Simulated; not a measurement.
# SnSe: energy over the lattice constants a and c, part 4 of 4

Aim: map the energy of SnSe (P4/nmm, No. 129; 4 atoms in the cell) over two coordinates, and find its wells, ridges and stiffness.

DFT PBE+D3(BJ), scalar-relativistic, plane waves, PAW. The steps go on from the part before.

## Step 9: The run at (4.433 Å, 6.831 Å)

File input.yaml:

```yaml
crystal:
  lattice:
    - [4.4331, 0.0, 0.0]
    - [0.0, 4.4331, 0.0]
    - [0.0, 0.0, 6.8309]
  atoms:
    - { symbol: Sn, position: [0.5, 0.0, 0.2500887432] }
    - { symbol: Sn, position: [0.0, 0.5, 0.7499112568] }
    - { symbol: Se, position: [0.5, 0.0, 0.7499352227] }
    - { symbol: Se, position: [0.0, 0.5, 0.2500647773] }
basis:
  ecutwfc: 420
kpoints:
  mp_grid: { grid: [8, 8, 6] }
hamiltonian:
  xc: pbe
  dispersion: d3bj
scf:
  occupations: { method: gaussian, width: 0.03 }
output:
  forces: true
  stress: true
  eigenvalues: true
  write_density: true
  write_potential: true
  elf: true
  volumetric_format: npy
```

Started as:

```
$ dft run input.yaml --threads 1 --pin off --max-ram 2048MiB --backend cpu --events-out ev --progress --plain --runs-dir out
```

Standard output (excerpt; [...] marks lines left out):

```text
Warning: RAYON_NUM_THREADS=1 ignored (pool sized by the plan → 1); use --threads N
[...]
Pseudopotentials: kind: paw
Pseudopotential: Sn, paw, valence charge 14, recommended cutoff 420 eV (normal), Sn.paw
Pseudopotential: Se, paw, valence charge 16, recommended cutoff 420 eV (normal), Se.paw
Functional definition: PBE
[...]
Crystal: 4 atoms, lattice volume = 134.243 Å³
Basis set: ecut = 420 eV, 2639 PW (Γ), exchange–correlation on 60×60×96 points (8 copies of the dense FFT grid, shifted against one another)
[...]
WARN: dispersion: an atom stands within reach of a switch of its C6 between two reference coordination numbers of its element: through that C6 alone, e_disp changes by 0.025 eV or more while the distances to its neighbours run over a stretch of 0.05 Å that contains this geometry (sites [...]
Free energy (F): -22989.021096 eV
[...]
E sigma→0 (E₀):  -22989.021003 eV
Entropy (-TS):   -0.000186 eV (-0.046 meV/atom)
Fermi energy:    6.440046 eV
[...]
--- Forces (eV/Å), atoms counted from 1 ---
  atom   1  Sn     0.00000000     0.00000000     0.00149802
  atom   2  Sn     0.00000000     0.00000000    -0.00149802
  atom   3  Se    -0.00000000     0.00000000    -0.00193864
  atom   4  Se    -0.00000000     0.00000000     0.00193864
[...]
--- Stress (GPa, compression-positive) ---
       -4.913399       0.000000       0.000000
        0.000000      -4.913399       0.000000
        0.000000       0.000000      -8.017098
  P = ⅓ Tr σ = -5.9480 GPa (-59.480 kbar)
--- Band table (eV; the first three rows and the last of 60) ---
[...]
```

Wall time 24 s (1 thread of Arm Neoverse V1, shared host); peak memory 0.48 GiB.

Density in a lattice plane of the grid's cell (edges 4.43 and 6.83 Å, at 0.000 of the third edge), which holds Sn and Se.

Values in e/Å³, 12 rows by 8 columns:
```
 0.02  0.03  0.09  0.25  0.36  0.25  0.09  0.03
 0.03  0.07  0.26  1.11  3.88  1.11  0.26  0.07
 0.03  0.09  0.39  4.69 39.04  4.69  0.39  0.09
 0.03  0.07  0.26  1.16  4.34  1.16  0.26  0.07
 0.02  0.03  0.09  0.25  0.38  0.25  0.09  0.03
 0.01  0.02  0.04  0.09  0.12  0.09  0.04  0.02
 0.02  0.03  0.07  0.19  0.31  0.19  0.07  0.03
 0.03  0.05  0.20  1.39  3.97  1.39  0.20  0.05
 0.03  0.07  0.33  4.27 15.20  4.27  0.33  0.07
 0.03  0.05  0.20  1.36  3.85  1.36  0.20  0.05
 0.02  0.03  0.07  0.18  0.28  0.18  0.07  0.03
 0.01  0.02  0.04  0.09  0.12  0.09  0.04  0.02
```
Columns run along the first of these edges and rows up along the second, over one cell in 8 and 12 even steps from the bottom left corner. Atoms in the plane (fractional): Sn at (0.50, 0.25), Se at (0.50, 0.75).

ELF in the same plane.

Ten even steps from '0' (0.00) to '9' (0.79):
```
0001356787653100
0013689999986310
0025899999998520
0137999646999731
0137998313899731
0136999646999631
0025899999998520
0013689999986310
0001356777653100
0000122333221000
0000123333321000
0001344444443100
0012444333444210
0013442000244310
0013441000144310
0013442000244310
0012444333444210
0001344444443100
0000123333321000
0000112333211000
```
Columns run along the first of these edges and rows up along the second, over one cell in 16 and 20 even steps from the bottom left corner. Atoms in the plane (fractional): Sn at (0.50, 0.25), Se at (0.50, 0.75).

Both are smooth fields of the valence electrons: close to the nuclei they are not physical.

Maxima of ELF outside the ion cores: 0.81 in the shell around Se, 0.8 Å from Se.

That is 179 meV/atom from the zero.

## Step 10: The run at (4.433 Å, 5.398 Å)

Edit input.yaml of step 9 so:

```diff
@@ -4,3 +4,3 @@
     - [0.0, 4.4331, 0.0]
-    - [0.0, 0.0, 6.8309]
+    - [0.0, 0.0, 5.3979]
   atoms:
@@ -23,5 +23 @@
   eigenvalues: true
-  write_density: true
-  write_potential: true
-  elf: true
-  volumetric_format: npy
```

Started as:

```
$ dft run input.yaml --threads 1 --pin off --max-ram 2048MiB --backend cpu --events-out ev --progress --plain --runs-dir out
```

Standard output (excerpt; [...] marks lines left out):

```text
[...]
SCF converged after 6 iterations
Free energy (F): -22988.940252 eV
[...]
E sigma→0 (E₀):  -22988.940173 eV
Entropy (-TS):   -0.000157 eV (-0.039 meV/atom)
Fermi energy:    9.853042 eV
[...]
--- Forces (eV/Å), atoms counted from 1 ---
  atom   1  Sn     0.00000000     0.00000000    -0.00465904
  atom   2  Sn     0.00000000     0.00000000     0.00465904
  atom   3  Se     0.00000000     0.00000000     0.00484971
  atom   4  Se     0.00000000     0.00000000    -0.00484971
[...]
--- Stress (GPa, compression-positive) ---
       -4.595362       0.000000       0.000000
        0.000000      -4.595362       0.000000
        0.000000       0.000000      19.849159
  P = ⅓ Tr σ = 3.5528 GPa (35.528 kbar)
--- Band table (eV; the first three rows and the last of 60) ---
[...]
```

Wall time 13 s (1 thread of Arm Neoverse V1, shared host); peak memory 0.45 GiB.

That is 199 meV/atom from the zero.

## Step 11: The run at (4.292 Å, 5.398 Å)

Edit input.yaml of step 10 so:

```diff
@@ -2,4 +2,4 @@
   lattice:
-    - [4.4331, 0.0, 0.0]
-    - [0.0, 4.4331, 0.0]
+    - [4.2924, 0.0, 0.0]
+    - [0.0, 4.2924, 0.0]
     - [0.0, 0.0, 5.3979]
```

Started as:

```
$ dft run input.yaml --threads 1 --pin off --max-ram 2048MiB --backend cpu --events-out ev --progress --plain --runs-dir out
```

Standard output (excerpt; [...] marks lines left out):

```text
[...]
SCF converged after 6 iterations
Free energy (F): -22989.068820 eV
[...]
E sigma→0 (E₀):  -22989.068453 eV
Entropy (-TS):   -0.000733 eV (-0.183 meV/atom)
Fermi energy:    10.783317 eV
[...]
--- Forces (eV/Å), atoms counted from 1 ---
  atom   1  Sn     0.00000000     0.00000000    -0.00528009
  atom   2  Sn     0.00000000     0.00000000     0.00528009
  atom   3  Se     0.00000000     0.00000000     0.00538366
  atom   4  Se     0.00000000     0.00000000    -0.00538366
[...]
--- Stress (GPa, compression-positive) ---
       -1.347022       0.000000       0.000000
        0.000000      -1.347022       0.000000
        0.000000       0.000000      22.850261
  P = ⅓ Tr σ = 6.7187 GPa (67.187 kbar)
--- Band table (eV; the first three rows and the last of 60) ---
[...]
```

Run time: 12 s. Hardware: 1 thread of Arm Neoverse V1, shared host; peak memory 0.44 GiB.

Energy on the map's scale: 167 meV/atom.

## Step 12: The run at (4.222 Å, 5.684 Å)

Edit input.yaml of step 11 so:

```diff
@@ -2,5 +2,5 @@
   lattice:
-    - [4.2924, 0.0, 0.0]
-    - [0.0, 4.2924, 0.0]
-    - [0.0, 0.0, 5.3979]
+    - [4.222010806, 0.0, 0.0]
+    - [0.0, 4.222010806, 0.0]
+    - [0.0, 0.0, 5.6845]
   atoms:
```

Started as:

```
$ dft run input.yaml --threads 1 --pin off --max-ram 2048MiB --backend cpu --events-out ev --progress --plain --runs-dir out
```

Standard output (excerpt; [...] marks lines left out):

```text
[...]
SCF converged after 6 iterations
Free energy (F): -22989.596302 eV
[...]
E sigma→0 (E₀):  -22989.596302 eV
Fermi energy:    10.333983 eV
[...]
--- Forces (eV/Å), atoms counted from 1 ---
  atom   1  Sn     0.00000000     0.00000000    -0.00266858
  atom   2  Sn     0.00000000     0.00000000     0.00266858
  atom   3  Se     0.00000000     0.00000000     0.00273251
  atom   4  Se     0.00000000     0.00000000    -0.00273251
[...]
--- Stress (GPa, compression-positive) ---
        0.495244       0.000000       0.000000
        0.000000       0.495244       0.000000
        0.000000       0.000000       9.436866
  P = ⅓ Tr σ = 3.4758 GPa (34.758 kbar)
--- Band table (eV; the first three rows and the last of 60) ---
[...]
```

Run time: 12 s. Hardware: 1 thread of Arm Neoverse V1, shared host; peak memory 0.44 GiB.

That is 35 meV/atom from the zero.

## Step 13: Point (4.363 Å, 6.831 Å)

Edit input.yaml of step 12 so:

```diff
@@ -2,5 +2,5 @@
   lattice:
-    - [4.222010806, 0.0, 0.0]
-    - [0.0, 4.222010806, 0.0]
-    - [0.0, 0.0, 5.6845]
+    - [4.3627, 0.0, 0.0]
+    - [0.0, 4.3627, 0.0]
+    - [0.0, 0.0, 6.8309]
   atoms:
```

Started as:

```
$ dft run input.yaml --threads 1 --pin off --max-ram 2048MiB --backend cpu --events-out ev --progress --plain --runs-dir out
```

Standard output (excerpt; [...] marks lines left out):

```text
Warning: RAYON_NUM_THREADS=1 ignored (pool sized by the plan → 1); use --threads N
[...]
[... 4 set-up lines as earlier in the session ...]
[...]
Crystal: 4 atoms, lattice volume = 130.014 Å³
[...]
--- Forces (eV/Å), atoms counted from 1 ---
  atom   1  Sn    -0.00000000     0.00000000     0.00142634
  atom   2  Sn     0.00000000     0.00000000    -0.00142634
  atom   3  Se    -0.00000000     0.00000000    -0.00183685
  atom   4  Se     0.00000000     0.00000000     0.00183685
[...]
--- Stress (GPa, compression-positive) ---
       -4.470159      -0.000000      -0.000000
       -0.000000      -4.470159      -0.000000
       -0.000000      -0.000000      -8.410513
  P = ⅓ Tr σ = -5.7836 GPa (-57.836 kbar)
--- Band table (eV; the first three rows and the last of 60) ---
[...]
```

Run time: 13 s. Hardware: 1 thread of Arm Neoverse V1, shared host; peak memory 0.48 GiB.

Energy on the map's scale: 146 meV/atom.

## Step 14: Point (4.222 Å, 5.111 Å)

Edit input.yaml of step 13 so:

```diff
@@ -2,5 +2,5 @@
   lattice:
-    - [4.3627, 0.0, 0.0]
-    - [0.0, 4.3627, 0.0]
-    - [0.0, 0.0, 6.8309]
+    - [4.222010806, 0.0, 0.0]
+    - [0.0, 4.222010806, 0.0]
+    - [0.0, 0.0, 5.1113]
   atoms:
```

Started as:

```
$ dft run input.yaml --threads 1 --pin off --max-ram 2048MiB --backend cpu --events-out ev --progress --plain --runs-dir out
```

Standard output (excerpt; [...] marks lines left out):

```text
[...]
SCF converged after 7 iterations
Free energy (F): -22988.020392 eV
[...]
E sigma→0 (E₀):  -22988.019930 eV
Entropy (-TS):   -0.000925 eV (-0.231 meV/atom)
Fermi energy:    12.427989 eV
[...]
--- Forces (eV/Å), atoms counted from 1 ---
  atom   1  Sn     0.00000000     0.00000000    -0.01133594
  atom   2  Sn     0.00000000     0.00000000     0.01133594
  atom   3  Se     0.00000000     0.00000000     0.01131299
  atom   4  Se     0.00000000     0.00000000    -0.01131299
[...]
--- Stress (GPa, compression-positive) ---
        3.302613       0.000000       0.000000
        0.000000       3.302613       0.000000
        0.000000       0.000000      41.463046
  P = ⅓ Tr σ = 16.0228 GPa (160.228 kbar)
--- Band table (eV; the first three rows and the last of 60) ---
[...]
```

Wall time 11 s (1 thread of Arm Neoverse V1, shared host); peak memory 0.43 GiB.

That is 429 meV/atom from the zero.

## Step 15: Point (4.081 Å, 5.111 Å)

Edit input.yaml of step 14 so:

```diff
@@ -2,4 +2,4 @@
   lattice:
-    - [4.222010806, 0.0, 0.0]
-    - [0.0, 4.222010806, 0.0]
+    - [4.0813, 0.0, 0.0]
+    - [0.0, 4.0813, 0.0]
     - [0.0, 0.0, 5.1113]
```

Started as:

```
$ dft run input.yaml --threads 1 --pin off --max-ram 2048MiB --backend cpu --events-out ev --progress --plain --runs-dir out
```

Standard output (excerpt; [...] marks lines left out):

```text
Warning: RAYON_NUM_THREADS=1 ignored (pool sized by the plan → 1); use --threads N
[...]
[... 4 set-up lines as earlier in the session ...]
[...]
Crystal: 4 atoms, lattice volume = 85.139 Å³
[...]
--- Forces (eV/Å), atoms counted from 1 ---
  atom   1  Sn     0.00000000     0.00000000    -0.01084175
  atom   2  Sn     0.00000000     0.00000000     0.01084175
  atom   3  Se     0.00000000     0.00000000     0.01075479
  atom   4  Se     0.00000000     0.00000000    -0.01075479
[...]
--- Stress (GPa, compression-positive) ---
        9.845438       0.000000       0.000000
        0.000000       9.845438       0.000000
        0.000000       0.000000      48.073955
  P = ⅓ Tr σ = 22.5883 GPa (225.883 kbar)
--- Band table (eV; the first three rows and the last of 60) ---
[...]
```

Run time: 9.7 s. Hardware: 1 thread of Arm Neoverse V1, shared host; peak memory 0.42 GiB.

Energy on the map's scale: 488 meV/atom.

## Step 16: Grid point (4.222 Å, 6.831 Å)

Edit input.yaml of step 15 so:

```diff
@@ -2,5 +2,5 @@
   lattice:
-    - [4.0813, 0.0, 0.0]
-    - [0.0, 4.0813, 0.0]
-    - [0.0, 0.0, 5.1113]
+    - [4.222010806, 0.0, 0.0]
+    - [0.0, 4.222010806, 0.0]
+    - [0.0, 0.0, 6.8309]
   atoms:
```

Started as:

```
$ dft run input.yaml --threads 1 --pin off --max-ram 2048MiB --backend cpu --events-out ev --progress --plain --runs-dir out
```

Standard output (excerpt; [...] marks lines left out):

```text
Warning: RAYON_NUM_THREADS=1 ignored (pool sized by the plan → 1); use --threads N
[...]
[... 4 set-up lines as earlier in the session ...]
[...]
Crystal: 4 atoms, lattice volume = 121.763 Å³
Basis set: ecut = 420 eV, 2355 PW (Γ), exchange–correlation on 60×60×96 points (8 copies of the dense FFT grid, shifted against one another)
[...]
WARN: dispersion: an atom stands within reach of a switch of its C6 between two reference coordination numbers of its element: through that C6 alone, e_disp changes by 0.025 eV or more while the distances to its neighbours run over a stretch of 0.05 Å that contains this geometry (sites [...]
Free energy (F): -22989.221123 eV
[...]
E sigma→0 (E₀):  -22989.221113 eV
Entropy (-TS):   -0.000019 eV (-0.005 meV/atom)
Fermi energy:    7.856015 eV
[...]
--- Forces (eV/Å), atoms counted from 1 ---
  atom   1  Sn     0.00000000     0.00000000     0.00058004
  atom   2  Sn     0.00000000     0.00000000    -0.00058004
  atom   3  Se    -0.00000000     0.00000000    -0.00098775
  atom   4  Se     0.00000000     0.00000000     0.00098775
[...]
--- Stress (GPa, compression-positive) ---
        0.963669       0.000000       0.000000
        0.000000       0.963669       0.000000
        0.000000       0.000000      -6.771112
  P = ⅓ Tr σ = -1.6146 GPa (-16.146 kbar)
--- Band table (eV; the first three rows and the last of 60) ---
[...]
```

Wall time 14 s (1 thread of Arm Neoverse V1, shared host); peak memory 0.48 GiB.

That is 129 meV/atom from the zero.

## Step 17: All points together

49 points were computed. Energies in meV/atom, from the relaxed crystal:

```tsv
lattice constant c (Å) ↓, lattice constant a (and b) (Å) →	4.011	4.081	4.152	4.222	4.292	4.363	4.433
6.831	182	150	135	129	126	146	179
6.544	132	94	76	72	77	83	109
6.258	91	50	28	22	30	47	61
5.971	79	33	8	0	6	24	50
5.684	119	72	45	35	39	54	79
5.398	255	206	178	166	167	178	199
5.111	542	488	451	429	419	419	427
```

On the same grid, pressure (GPa):

| lattice constant c (Å) ↓, lattice constant a (and b) (Å) → | 4.011 | 4.081 | 4.152 | 4.222 | 4.292 | 4.363 | 4.433 |
| --- | --- | --- | --- | --- | --- | --- | --- |
| 6.831 | 2.3 | −0.1 | −1.7 | −1.6 | −3.1 | −5.8 | −5.9 |
| 6.544 | 3.3 | 0.8 | −1.2 | −2.6 | −2.3 | −3.4 | −6.1 |
| 6.258 | 4.9 | 2.2 | 0.0 | −1.9 | −3.2 | −3.2 | −2.5 |
| 5.971 | 7.4 | 4.6 | 2.1 | 0.1 | −1.5 | −2.8 | −3.3 |
| 5.684 | 11.5 | 8.3 | 5.6 | 3.5 | 1.7 | 0.3 | −0.9 |
| 5.398 | 17.7 | 14.2 | 11.2 | 8.8 | 6.7 | 5.0 | 3.6 |
| 5.111 | 26.6 | 22.6 | 19.0 | 16.0 | 13.5 | 11.2 | 9.5 |

The band gap on the k-mesh (eV) at each point:

| lattice constant c (Å) ↓, lattice constant a (and b) (Å) → | 4.011 | 4.081 | 4.152 | 4.222 | 4.292 | 4.363 | 4.433 |
| --- | --- | --- | --- | --- | --- | --- | --- |
| 6.831 | 0.00 | 0.00 | 0.00 | 0.11 | 0.19 | 0.09 | 0.05 |
| 6.544 | 0.00 | 0.00 | 0.04 | 0.23 | 0.29 | 0.13 | 0.01 |
| 6.258 | 0.00 | 0.00 | 0.18 | 0.34 | 0.37 | 0.23 | 0.12 |
| 5.971 | 0.00 | 0.17 | 0.29 | 0.40 | 0.38 | 0.36 | 0.34 |
| 5.684 | 0.11 | 0.25 | 0.39 | 0.40 | 0.35 | 0.31 | 0.27 |
| 5.398 | 0.23 | 0.29 | 0.19 | 0.09 | 0.01 | 0.00 | 0.00 |
| 5.111 | 0.00 | 0.00 | 0.00 | 0.00 | 0.00 | 0.00 | 0.00 |

## Step 18: Results

This closing draws on all 4 parts. Changes of volume or cell count from the first structure of part 1.

```
                                         quantity                                                                               value
                      relaxed cell (conventional)           a = 5.971 Å, b = 5.971 Å, c = 5.971 Å, α = 90.00°, β = 90.00°, γ = 90.00°
                             space group (0.01 Å)                                                                     Fm-3m (No. 225)
                                           volume                                                                       26.61 Å³/atom
                                     lowest point                                                      (4.222 Å, 5.971 Å), 0 meV/atom
                           highest computed point                                   (4.011 Å, 5.111 Å), 542 meV/atom above the lowest
                                   pressure (GPa)   −6.1 at (4.433 Å, 6.544 Å) to 26.6 at (4.011 Å, 5.111 Å); 0.1 at the lowest point
                      band gap on the k-mesh (eV)  0.00 at (4.011 Å, 5.111 Å) to 0.40 at (4.222 Å, 5.684 Å); 0.40 at the lowest point
                              time for all points                                                     11 min on 1 thread, shared host
step 4, run with ecutrho_ratio 0 (against step 3)                                                                             refused
```

The volume changed by -47 %, so the start was far from this level's equilibrium or the structure changed its character. The shape changed too: the edges of the input's cell moved by -1.5, -1.5, -45.7 %. The lowest computed point is at (4.222 Å, 5.971 Å), which is the relaxed crystal itself. The highest computed point, (4.011 Å, 5.111 Å), lies 542 meV/atom above the lowest. The gap closes in part of the range. The D3 coefficients switch with the coordination numbers inside this range, which puts artificial structure into the map. With the other coordinates free, the energies away from the reference would be the same or lower. The log warns that the dispersion term switches its coefficients with the atoms' coordination near these geometries, so kinks or extra dips may come from it and not from the bonding.

The gaps are Kohn-Sham values of a semilocal functional, not quasiparticle or optical gaps. Such gaps usually fall short of the measured ones.
